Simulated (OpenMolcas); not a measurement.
# Fe³⁺ among point charges: CASSCF and CASPT2 levels and susceptibility

Aim: the splitting of the states of Fe³⁺ in the field of 6 point charges, its lowest levels with spin-orbit coupling and its magnetic susceptibility.

Method: state-averaged CASSCF and CASPT2, spin-orbit coupling by RASSI with atomic mean-field integrals. Code: OpenMolcas 26.06.

### 1 The system

```
Species                           : Fe³⁺ (iron, Z = 26, 23 electrons)
Basis                             : ANO-RCC-VDZP [5s4p2d1f], 34 functions
Scalar Hamiltonian                : DKH2, point nucleus
Inactive shells                   : 1s 2s 2p 3s 3p
Active space                      : 5 electrons in 5 orbitals (3d)
Some configurations of this space : 3d5
Orbitals                          : optimised for each spin and parity, averaged over all roots
```

The outer shells:

3d5
```
3d [↑ ][↑ ][↑ ][↑ ][↑ ]
```

The ion sits among 6 point charges of -2 e arranged as a trigonal antiprism (D3d), 2.04 Å from the ion, with a polar angle of 50.9° against the regular 54.74°.

The work runs as a chain of OpenMolcas steps in one folder; each step below is one input file. Labels, J, g values, rates, χT and fits are worked out afterwards by a script from the matrices that RASSI stores. The input lists half of the charges; inversion (Group=XYZ) makes the rest.

### 2 GATEWAY and SEWARD: basis and integrals

The input, a.inp:

```
&GATEWAY
Coord
1

Fe 0.0 0.0 0.0
Basis=ANO-RCC-VDZP
Group=XYZ
NoMove
AngMom=0.0 0.0 0.0
AMFI
XField
3 Angstrom 0
0.000000 1.583227 1.286465 -2.000000
1.371115 -0.791614 1.286465 -2.000000
1.371115 0.791614 -1.286465 -2.000000
&SEWARD
```

Output:

```text
Basis set label: FE.ANO-RCC...5S4P2D1F.

      Electronic valence basis set:
      ------------------
      Associated Effective Charge  26.000000 au
      Associated Actual Charge     26.000000 au
      Nuclear Model: Point charge

      Shell  nPrim  nBasis  Cartesian Spherical Contaminant
         s      21       5        X
         p      15       4        X
         d      10       2                 X
         f       6       1                 X
                  Relativistic Douglas-Kroll-Hess integrals:
                    - DKH order of Hamiltonian: 2
                    - DKH order of Properties : 0
                  Atomic mean-field integrals
```

### 3 Reference wave functions, sextets of even parity, 1 root

The input, a.inp:

```
&RASSCF
FileOrb=start.orb
Symmetry=1
Spin=6
nActEl=5 0 0
Inactive=3 6
Ras2=5 0
CIRoot=1 1 1
SDav=1
CIMx=300
Iter=120 100
PrWF=0.3
OrbListing=Nothing
MaxOrb=0
>>> COPY $Project.JobIph JOB001
```

start.orb holds the contracted functions of the basis, ordered by shell, or the orbitals of the step before.

Output (excerpt; [...] marks lines left out):

```text
[...]
      Number of active orbitals                  5
[...]
      Spin quantum number                      2.5
[...]
      Active orbitals                            5   0
[...]
      Number of CSFs                             1
      Number of root(s) required                 1
[...]
      Convergence after  8 iterations
[...]
      Natural orbitals and occupation numbers for root  1
      sym 1:   1.000000   1.000000   1.000000   1.000000   1.000000
::    RASSCF root number  1 Total energy:  -1278.81870199
```

### 4 CASSCF: quartets of even parity, 24 roots

The input, a.inp:

```
&RASSCF
FileOrb=start.orb
Symmetry=1
Spin=4
nActEl=5 0 0
Inactive=3 6
Ras2=5 0
CIRoot=24 24 1
SDav=24
CIMx=300
Iter=120 100
PrWF=0.3
OrbListing=Nothing
MaxOrb=0
>>> COPY $Project.JobIph JOB002
```

Output (excerpt; [...] marks lines left out):

```text
[...]
      Number of active orbitals                  5
[...]
      Spin quantum number                      1.5
[...]
      Active orbitals                            5   0
[...]
      Number of CSFs                            24
      Number of root(s) required                24
[...]
      Convergence after  7 iterations
[...]
      Natural orbitals and occupation numbers for root  1
      sym 1:   1.337049   1.000000   0.662951   0.662953   1.337047
      Natural orbitals and occupation numbers for root  2
      sym 1:   1.215130   0.787751   1.461511   0.521879   1.013729
      Natural orbitals and occupation numbers for root  3
      sym 1:   1.200369   1.459716   0.509560   0.799631   1.030723
::    RASSCF root number  1 Total energy:  -1278.65533223
::    RASSCF root number  2 Total energy:  -1278.65426487
::    RASSCF root number  3 Total energy:  -1278.65426487
[...]
::    RASSCF root number 21 Total energy:  -1278.53005309
::    RASSCF root number 22 Total energy:  -1278.53005308
::    RASSCF root number 23 Total energy:  -1278.52994159
::    RASSCF root number 24 Total energy:  -1278.52972832
```

### 5 CASSCF: doublets of even parity, 75 roots

The input, a.inp:

```
&RASSCF
FileOrb=start.orb
Symmetry=1
Spin=2
nActEl=5 0 0
Inactive=3 6
Ras2=5 0
CIRoot=75 75 1
SDav=75
CIMx=300
Iter=120 100
PrWF=0.3
OrbListing=Nothing
MaxOrb=0
>>> COPY $Project.JobIph JOB003
```

Output (excerpt; [...] marks lines left out):

```text
[...]
      Number of active orbitals                  5
[...]
      Spin quantum number                      0.5
[...]
      Active orbitals                            5   0
[...]
      Number of CSFs                            75
      Number of root(s) required                75
[...]
      Convergence after  7 iterations
[...]
      Natural orbitals and occupation numbers for root  1
      sym 1:   1.519324   0.500230   1.489842   1.015381   0.475224
      Natural orbitals and occupation numbers for root  2
      sym 1:   1.518378   0.467953   1.490947   1.014664   0.508058
      Natural orbitals and occupation numbers for root  3
      sym 1:   1.477016   1.477017   1.009981   0.517992   0.517993
::    RASSCF root number  1 Total energy:  -1278.58381489
::    RASSCF root number  2 Total energy:  -1278.58381489
::    RASSCF root number  3 Total energy:  -1278.58356996
[...]
::    RASSCF root number 27 Total energy:  -1278.52684271
::    RASSCF root number 28 Total energy:  -1278.52581766
::    RASSCF root number 29 Total energy:  -1278.52294966
::    RASSCF root number 30 Total energy:  -1278.52294964
```

### 6 RASSI: spin-orbit coupling between the states

The input, a.inp:

```
&RASSI
NrOfJobIphs=3 1 24 75
1
1 2 3 4 5 6 7 8 9 10 11 12 13 14 15 16 17 18 19 20 21 22 23 24
1 2 3 4 5 6 7 8 9 10 11 12 13 14 15 16 17 18 19 20 21 22 23 24 25 26 27
28 29 30 31 32 33 34 35 36 37 38 39 40 41 42 43 44 45 46 47 48 49 50 51
52 53 54 55 56 57 58 59 60 61 62 63 64 65 66 67 68 69 70 71 72 73 74 75
IphNames
JOB001
JOB002
JOB003
EJob
SpinOrbit
DIPRint=1.0
SOCoupling=1000.0
Subsets=2
Property=9
'ANGMOM' 1 'ANGMOM' 2 'ANGMOM' 3 'MLTPL  1' 1 'MLTPL  1' 2 'MLTPL  1' 3
'AMFI' 1 'AMFI' 2 'AMFI' 3
SOProperty=3
'ANGMOM' 1 'ANGMOM' 2 'ANGMOM' 3
```

Output:

```text
SPIN-FREE ENERGIES:
  (Shifted by EMIN (a.u.) =      -1278.8187019912)

 SF State       Relative EMIN(au)   Rel lowest level(eV)    D:o, cm**(-1)      L_eff

     1             0.0000000000        0.0000000000              0.0000         0.0
     2             0.1633697598        4.4455176336          35855.5178         3.7
     3             0.1644371172        4.4745619091          36089.7757         3.7
     4             0.1644371182        4.4745619372          36089.7759         3.7
     5             0.1671294235        4.5478232954          36680.6686         4.0
     6             0.1688021140        4.5933395233          37047.7817         4.0
     7             0.1688021161        4.5933395804          37047.7822         4.0
     8             0.1695328675        4.6132243384          37208.1636         4.0
     9             0.1695328675        4.6132243384          37208.1636         4.0
    10             0.1704570283        4.6383720363          37410.9935         4.0
    11             0.1982033107        5.3933868438          43500.5986         1.9
    12             0.1982033243        5.3933872134          43500.6015         1.9
    13             0.1999706765        5.4414793155          43888.4905         1.6
    14             0.2085918134        5.6760724016          45780.6113         2.0
    15             0.2097551229        5.7077276671          46035.9283         2.0
    16             0.2097551314        5.7077278988          46035.9302         2.0
    17             0.2136026030        5.8124229331          46880.3525         1.9
    18             0.2136026143        5.8124232412          46880.3550         1.9
    26             0.2348871005        6.3916036165          51551.7598         5.7
    27             0.2348871023        6.3916036650          51551.7602         5.7
    28             0.2351320360        6.3982686505          51605.5169         5.8
    29             0.2369698440        6.4482779544          52008.8692         5.8
    30             0.2384738941        6.4892052426          52338.9700         5.9
    31             0.2384738958        6.4892052871          52338.9704         5.9
    32             0.2387184822        6.4958608240          52392.6509         5.8
    33             0.2388378879        6.4991100187          52418.8574         5.9
    34             0.2395550432        6.5186248070          52576.2548         5.9
    35             0.2395550441        6.5186248312          52576.2550         5.9
    36             0.2403615669        6.5405714366          52753.2663         6.0
    37             0.2403615669        6.5405714366          52753.2663         6.0
    38             0.2420310439        6.5860002183          53119.6741         6.0
    39             0.2636672806        7.1747522131          57868.2792         3.0
    40             0.2636672836        7.1747522945          57868.2799         3.0
    41             0.2640292830        7.1846027986          57947.7295         3.1
    42             0.2704501640        7.3593238735          59356.9501         2.5
    43             0.2704501661        7.3593239306          59356.9505         2.5
    44             0.2779138563        7.5624212863          60995.0412         3.2
    45             0.2780076127        7.5649725283          61015.6183         3.3
    46             0.2780076158        7.5649726122          61015.6190         3.3
    47             0.2808939556        7.6435139197          61649.0974         3.4
Eigenvalues of complex Hamiltonian:
   -----------------------------------
  (Shifted by EMIN (a.u.) =      -1278.8187019912)

 SO State       Relative EMIN(au)   Rel lowest level(eV)    D:o, cm**(-1)     J-value

     1            -0.0001322049        0.0000000000              0.0000         1.2
     2            -0.0001322049        0.0000000000              0.0000         1.2
     3            -0.0001313411        0.0000235056              0.1896         2.1
     4            -0.0001313411        0.0000235056              0.1896         2.1
     5            -0.0001309114        0.0000351981              0.2839         2.5
     6            -0.0001309114        0.0000351981              0.2839         2.5
     7             0.1631713895        4.4437171831          35840.9962         3.1
     8             0.1631713895        4.4437171831          35840.9962         3.1
     9             0.1631810783        4.4439808274          35843.1226         2.9
    10             0.1631810783        4.4439808274          35843.1226         2.9
    11             0.1640082890        4.4664903771          36024.6744         3.1
    12             0.1640082890        4.4664903771          36024.6744         3.1
    13             0.1641954059        4.4715820875          36065.7418         3.4
    14             0.1641954059        4.4715820875          36065.7418         3.4
    15             0.1643437154        4.4756177935          36098.2920         3.3
    16             0.1643437154        4.4756177935          36098.2920         3.3
    17             0.1644995995        4.4798596161          36132.5046         3.1
    18             0.1644995995        4.4798596161          36132.5046         3.1
    19             0.1669217696        4.5457702234          36664.1095         3.3
    20             0.1669217696        4.5457702234          36664.1095         3.3
    21             0.1669816217        4.5473988810          36677.2455         3.2
    22             0.1669816217        4.5473988810          36677.2455         3.2
    23             0.1685636088        4.5904469434          37024.4515         3.2
    24             0.1685636088        4.5904469434          37024.4515         3.2
    25             0.1686721388        4.5934001946          37048.2711         3.5
    26             0.1686721388        4.5934001946          37048.2711         3.5
    27             0.1687360472        4.5951392319          37062.2974         3.4
    28             0.1687360472        4.5951392319          37062.2974         3.4
    29             0.1687601288        4.5957945255          37067.5827         2.9
    30             0.1687601288        4.5957945255          37067.5827         2.9
    31             0.1692492671        4.6091046578          37174.9361         3.6
    32             0.1692492671        4.6091046578          37174.9361         3.6
    33             0.1693417634        4.6116216086          37195.2367         3.8
    34             0.1693417634        4.6116216086          37195.2367         3.8
    35             0.1694436510        4.6143941126          37217.5985         3.9
    36             0.1694436510        4.6143941126          37217.5985         3.9
    37             0.1695657423        4.6177163849          37244.3944         3.7
    38             0.1695657423        4.6177163849          37244.3944         3.7
    39             0.1703023599        4.6377607722          37406.0633         4.1
    40             0.1703023599        4.6377607722          37406.0633         4.1
    41             0.1703380801        4.6387327686          37413.9030         3.9
Weights of the five most important spin-orbit-free states for each spin-orbit state.

 SO State  Total energy (au)           Spin-free states, spin, and weights
 -------------------------------------------------------------------------------------------------------
    1        -0.000132       1 2.5  0.9993   12 1.5  0.0002   11 1.5  0.0002    4 1.5  0.0001    3 1.5  0.0001
    2        -0.000132       1 2.5  0.9993   12 1.5  0.0002   11 1.5  0.0002    4 1.5  0.0001    3 1.5  0.0001
    3        -0.000131       1 2.5  0.9993   13 1.5  0.0002   12 1.5  0.0001   11 1.5  0.0001    2 1.5  0.0000
    4        -0.000131       1 2.5  0.9993   13 1.5  0.0002   12 1.5  0.0001   11 1.5  0.0001    2 1.5  0.0000
    5        -0.000131       1 2.5  0.9993   13 1.5  0.0003   11 1.5  0.0001   12 1.5  0.0001    2 1.5  0.0001
    6        -0.000131       1 2.5  0.9993   13 1.5  0.0003   11 1.5  0.0001   12 1.5  0.0001    2 1.5  0.0001
    7         0.163171       2 1.5  0.9815    3 1.5  0.0066    4 1.5  0.0066    8 1.5  0.0008    9 1.5  0.0008
    8         0.163171       2 1.5  0.9815    3 1.5  0.0066    4 1.5  0.0066    8 1.5  0.0008    9 1.5  0.0008
    9         0.163181       2 1.5  0.9909    5 1.5  0.0035    4 1.5  0.0012    3 1.5  0.0012   14 1.5  0.0005
   10         0.163181       2 1.5  0.9909    5 1.5  0.0035    4 1.5  0.0012    3 1.5  0.0012   14 1.5  0.0005
   11         0.164008       3 1.5  0.4969    4 1.5  0.4969    2 1.5  0.0021   39 0.5  0.0004   40 0.5  0.0004
   12         0.164008       3 1.5  0.4969    4 1.5  0.4969    2 1.5  0.0021   39 0.5  0.0004   40 0.5  0.0004
```

These steps: 26 s of run time, 1 thread, shared host.

Spin-free states, with their symmetry labels:

| state | degeneracy | E (cm-1) | free-ion L (%) |
| --- | --- | --- | --- |
| 6A1 | 1 | 0 | S (100) |
| 4A2 | 1 | 35856 | G (86) |
| 4E | 2 | 36090 | G (84) |
| 4A1 | 1 | 36681 | G (98) |
| 4E | 2 | 37048 | G (99) |
| 4E | 2 | 37208 | G (99) |
| 4A1 | 1 | 37411 | G (100) |
| 4E | 2 | 43501 | P (60) |
| 4A2 | 1 | 43888 | P (88) |
| 4A1 | 1 | 45781 | D (98) |
| 4E | 2 | 46036 | D (90) |
| 4E | 2 | 46880 | D (79) |
| 2E | 2 | 51552 | I (85) |
| 2A1 | 1 | 51606 | I (86) |
| 2A2 | 1 | 52009 | I (91) |
| 2E | 2 | 52339 | I (94) |
| 2A1 | 1 | 52393 | I (93) |
| 2A2 | 1 | 52419 | I (93) |
| 2E | 2 | 52576 | I (96) |
| 2E | 2 | 52753 | I (99) |
| 2A1 | 1 | 53120 | I (100) |
| 2E | 2 | 57868 | D (59) |
| 2A1 | 1 | 57948 | D (55) |
| 2E | 2 | 59357 | D (86) |

With spin-orbit coupling:

| E (cm-1) | Degeneracy | Label | 2S+1 | g |
| --- | --- | --- | --- | --- |
| 0.0 | 2 | E1/2 | 6 | 0.00 0.00 10.01 |
| 0.2 | 2 | E3/2 | 6 | 0.00 0.00 6.01 |
| 0.3 | 2 | E1/2 | 6 | 2.00 6.01 6.01 |
| 35841 | 2 | E1/2 | 4 | 2.18 3.84 3.84 |
| 35843 | 2 | E3/2 | 4 | 0.00 0.00 6.66 |
| 36025 | 2 | E1/2 | 4 | 0.02 0.02 7.83 |
| 36066 | 2 | E3/2 | 4 | 0.00 0.00 3.80 |
| 36098 | 2 | E1/2 | 4 | 0.01 1.44 1.44 |
| 36133 | 2 | E1/2 | 4 | 1.42 1.42 3.91 |
| 36664 | 2 | E1/2 | 4 | 1.84 3.28 3.28 |
| 36677 | 2 | E3/2 | 4 | 0.00 0.00 5.44 |
| 37024 | 2 | E1/2 | 4 | 0.75 1.15 1.15 |
| 37048 | 2 | E1/2 | 4 | 1.89 1.89 3.35 |
| 37062 | 2 | E3/2 | 4 | 0.00 0.00 7.64 |
| 37068 | 2 | E1/2 | 4 | 0.03 0.03 11.73 |
| 37175 | 2 | E1/2 | 4 | 0.25 0.25 7.02 |
| 37195 | 2 | E1/2 | 4 | 0.15 0.15 3.27 |
| 37218 | 2 | E3/2 | 4 | 0.00 0.00 0.73 |
| 37244 | 2 | E1/2 | 4 | 0.00 0.00 4.34 |
| 37406 | 2 | E1/2 | 4 | 1.95 3.96 3.96 |
| 37414 | 2 | E3/2 | 4 | 0.00 0.00 5.89 |
| 43001 | 2 | E1/2 | 4 | 0.00 0.00 7.72 |
| 43218 | 2 | E3/2 | 4 | 0.00 0.00 3.85 |
| 43447 | 2 | E1/2 | 4 | 0.44 0.94 0.94 |

The table of states holds 24 of 67 computed; the rest, higher up, is left out. Principal g values are given for doublets only; a zero marks a field direction without first-order Zeeman splitting.

Powder χT (cm³ K/mol): 4.38 at 2 K, 4.39 at 5 K, 4.39 at 10 K, 4.39 at 20 K, 4.39 at 50 K, 4.39 at 100 K, 4.39 at 150 K, 4.39 at 200 K, 4.39 at 250 K, 4.39 at 300 K.

(Part 1 of 2 ends here.)

Timing: of two timed runs behind this, the shorter took 7.3 s of wall time and the longer 26 s, on one thread (processor not recorded).
